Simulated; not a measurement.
# AlGa3N4: a frozen normal mode, part 2 of 2

The task, for AlGa3N4: trace the energy along mode 4.

DFT r2SCAN, scalar-relativistic, plane waves, PAW.

## (9) x = 0.125 Å

input.yaml

```yaml
crystal:
  lattice:
    - [4.465344447, 0.0, 0.0]
    - [0.0, 4.465344447, 0.0]
    - [0.0, 0.0, 4.465344447]
  atoms:
    - { symbol: Al, position: [0.0, 0.0, 0.0] }
    - { symbol: Ga, position: [0.5, 0.5, 0.0] }
    - { symbol: Ga, position: [0.5, 0.0, 0.4720066388] }
    - { symbol: Ga, position: [0.0, 0.5, 0.5279933612] }
    - { symbol: "N", position: [0.763612823, 0.7470892872, 0.2446489449] }
    - { symbol: "N", position: [0.7470892872, 0.236387177, 0.7553510551] }
    - { symbol: "N", position: [0.2529107128, 0.763612823, 0.7553510551] }
    - { symbol: "N", position: [0.236387177, 0.2529107128, 0.2446489449] }
basis:
  ecutwfc: 500
kpoints:
  mp_grid: { grid: [6, 6, 6] }
hamiltonian:
  xc: r2scan
scf:
  occupations: { method: gaussian, width: 0.05 }
output:
  forces: true
  stress: true
  eigenvalues: true
```

On the command line:

```bash
> dft run input.yaml --threads 2 --pin off --max-ram 5120MiB --backend cpu --events-out ev --progress --plain --runs-dir out
```

The program printed (excerpt; [...] marks lines left out):

```text
Warning: RAYON_NUM_THREADS=2 ignored (pool sized by the plan → 2); use --threads N
[...]
Pseudopotentials: kind: paw
Pseudopotential: Al, paw, valence charge 3, recommended cutoff 500 eV (meta_gga), Al.paw
Pseudopotential: Ga, paw, valence charge 13, recommended cutoff 500 eV (meta_gga), Ga.paw
Pseudopotential: N, paw, valence charge 5, recommended cutoff 500 eV (meta_gga), N.paw
Functional definition: r2SCAN
[...]
Crystal: 8 atoms, lattice volume = 89.036 Å³
Basis set: ecut = 500 eV, 2301 PW (Γ), exchange–correlation on 144×144×144 points (64 copies of the dense FFT grid, shifted against one another)
Bands: 39, of which v1, the nominal top of the filled ones, is band 31 counted from 1 (30 counted from 0)
Symmetry: 4 space group operations
Space group: P-4 (ITA 81), of the structure as read, at distance tolerance 4.5e-5 Å
k-points: 44 of 216 (time reversal used)
[...]
SCF converged after 8 iterations
Free energy (F): -13457.385760 eV
[...]
E sigma→0 (E₀):  -13457.385760 eV
Fermi energy:    10.175482 eV
[...]
--- Forces (eV/Å), atoms counted from 1 ---
  atom   1  Al    -0.00000000     0.00000000     0.00000000
  atom   2  Ga    -0.00000000     0.00000000     0.00000000
  atom   3  Ga    -0.00000000     0.00000000     1.21780377
  atom   4  Ga    -0.00000000     0.00000000    -1.21780377
  atom   5  N     -0.07810598     0.08602887     0.01538916
  atom   6  N      0.08602887     0.07810598    -0.01538916
  atom   7  N     -0.08602887    -0.07810598    -0.01538916
  atom   8  N      0.07810598    -0.08602887     0.01538916
[...]
--- Stress (GPa, compression-positive) ---
        0.162911      -0.000085       0.000000
        0.000085       0.162911      -0.000000
        0.000000      -0.000000      -0.578492
  P = ⅓ Tr σ = -0.0842 GPa (-0.842 kbar)
--- Band table (eV; the first three rows and the last of 44) ---
[...]
```

Run time: 22 s. Hardware: 2 threads of Intel Xeon Platinum 8375C at 2.90GHz (Ice Lake), shared host; peak memory 0.59 GiB.

## (10) At x = 0.075 Å

input.yaml

```yaml
crystal:
  lattice:
    - [4.465344447, 0.0, 0.0]
    - [0.0, 4.465344447, 0.0]
    - [0.0, 0.0, 4.465344447]
  atoms:
    - { symbol: Al, position: [0.0, 0.0, 0.0] }
    - { symbol: Ga, position: [0.5, 0.5, 0.0] }
    - { symbol: Ga, position: [0.5, 0.0, 0.4832039833] }
    - { symbol: Ga, position: [0.0, 0.5, 0.5167960167] }
    - { symbol: "N", position: [0.7603081158, 0.7503939944, 0.2446489449] }
    - { symbol: "N", position: [0.7503939944, 0.2396918842, 0.7553510551] }
    - { symbol: "N", position: [0.2496060056, 0.7603081158, 0.7553510551] }
    - { symbol: "N", position: [0.2396918842, 0.2496060056, 0.2446489449] }
basis:
  ecutwfc: 500
kpoints:
  mp_grid: { grid: [6, 6, 6] }
hamiltonian:
  xc: r2scan
scf:
  occupations: { method: gaussian, width: 0.05 }
output:
  forces: true
  stress: true
  eigenvalues: true
```

On the command line:

```bash
> dft run input.yaml --threads 2 --pin off --max-ram 5120MiB --backend cpu --events-out ev --progress --plain --runs-dir out
```

The program printed (excerpt; [...] marks lines left out):

```text
[...]
SCF converged after 8 iterations
Free energy (F): -13457.491195 eV
[...]
E sigma→0 (E₀):  -13457.491195 eV
Fermi energy:    10.187112 eV
[...]
--- Forces (eV/Å), atoms counted from 1 ---
  atom   1  Al    -0.00000000     0.00000000     0.00000000
  atom   2  Ga    -0.00000000     0.00000000     0.00000000
  atom   3  Ga    -0.00000000     0.00000000     0.73832253
  atom   4  Ga    -0.00000000     0.00000000    -0.73832253
  atom   5  N     -0.04497930     0.04716428     0.00602165
  atom   6  N      0.04716428     0.04497930    -0.00602165
  atom   7  N     -0.04716428    -0.04497930    -0.00602165
  atom   8  N      0.04497930    -0.04716428     0.00602165
[...]
--- Stress (GPa, compression-positive) ---
        0.064997      -0.000056       0.000000
        0.000056       0.064997      -0.000000
        0.000000      -0.000000      -0.206138
  P = ⅓ Tr σ = -0.0254 GPa (-0.254 kbar)
--- Band table (eV; the first three rows and the last of 44) ---
[...]
```

It took 14 s on 2 threads of Intel Xeon Platinum 8375C at 2.90GHz (Ice Lake), shared host; peak memory 0.62 GiB.

## (11) Point x = 0.025 Å

input.yaml

```yaml
crystal:
  lattice:
    - [4.465344447, 0.0, 0.0]
    - [0.0, 4.465344447, 0.0]
    - [0.0, 0.0, 4.465344447]
  atoms:
    - { symbol: Al, position: [0.0, 0.0, 0.0] }
    - { symbol: Ga, position: [0.5, 0.5, 0.0] }
    - { symbol: Ga, position: [0.5, 0.0, 0.4944013278] }
    - { symbol: Ga, position: [0.0, 0.5, 0.5055986722] }
    - { symbol: "N", position: [0.7570034087, 0.7536987015, 0.2446489449] }
    - { symbol: "N", position: [0.7536987015, 0.2429965913, 0.7553510551] }
    - { symbol: "N", position: [0.2463012985, 0.7570034087, 0.7553510551] }
    - { symbol: "N", position: [0.2429965913, 0.2463012985, 0.2446489449] }
basis:
  ecutwfc: 500
kpoints:
  mp_grid: { grid: [6, 6, 6] }
hamiltonian:
  xc: r2scan
scf:
  occupations: { method: gaussian, width: 0.05 }
output:
  forces: true
  stress: true
  eigenvalues: true
```

On the command line:

```bash
> dft run input.yaml --threads 2 --pin off --max-ram 5120MiB --backend cpu --events-out ev --progress --plain --runs-dir out
```

The program printed (excerpt; [...] marks lines left out):

```text
[...]
SCF converged after 8 iterations
Free energy (F): -13457.544109 eV
[...]
E sigma→0 (E₀):  -13457.544109 eV
Fermi energy:    10.192973 eV
[...]
--- Forces (eV/Å), atoms counted from 1 ---
  atom   1  Al    -0.00000000     0.00000000     0.00000000
  atom   2  Ga    -0.00000000     0.00000000     0.00000000
  atom   3  Ga    -0.00000000     0.00000000     0.24740138
  atom   4  Ga    -0.00000000     0.00000000    -0.24740138
  atom   5  N     -0.01516120     0.01447444     0.00113100
  atom   6  N      0.01447444     0.01516120    -0.00113100
  atom   7  N     -0.01447444    -0.01516120    -0.00113100
  atom   8  N      0.01516120    -0.01447444     0.00113100
[...]
--- Stress (GPa, compression-positive) ---
        0.014725      -0.000019       0.000000
        0.000019       0.014725      -0.000000
        0.000000      -0.000000      -0.015644
  P = ⅓ Tr σ = 0.0046 GPa (0.046 kbar)
--- Band table (eV; the first three rows and the last of 44) ---
[...]
```

Wall time 14 s (2 threads of Intel Xeon Platinum 8375C at 2.90GHz (Ice Lake), shared host); peak memory 0.63 GiB.

## (12) All points together

The scan, with free energies counted from the undisturbed cell:

```tsv
x (Å)	ΔE (meV/cell)	force along the mode (eV/Å)	pressure (GPa)	gap on the mesh (eV)
-0.200	419.8	4.158	-0.2	2.74
-0.100	105.7	2.109	-0.1	2.80
0.000	0.0	0.000	0.0	2.82
0.025	6.6	-0.530	0.0	2.82
0.050	26.5	-1.059	0.0	2.81
0.075	59.5	-1.585	0.0	2.80
0.125	165.0	-2.629	-0.1	2.78
0.150	237.2	-3.145	-0.1	2.77
0.175	322.2	-3.655	-0.2	2.75
```

Not run, since symmetry makes them alike: 0.200 repeats -0.200, -0.150 repeats 0.150, 0.100 repeats -0.100, -0.050 repeats 0.050. Energy, pressure and gap are the same there.

## (13) Results

This closing draws on all 2 parts.

| quantity | value |
| --- | --- |
| harmonic wavenumber of the mode | 196 cm⁻¹ |
| the same from the force at an amplitude of 0.025 Å | 197 cm⁻¹ |

**Reading.** The force at the smallest amplitude gives 197 cm⁻¹ against 196 cm⁻¹ from the phonon run, so the curve is close to a parabola there. No sampled point lies below the undisturbed cell. The gap on the mesh stays between 2.74 and 2.82 eV.
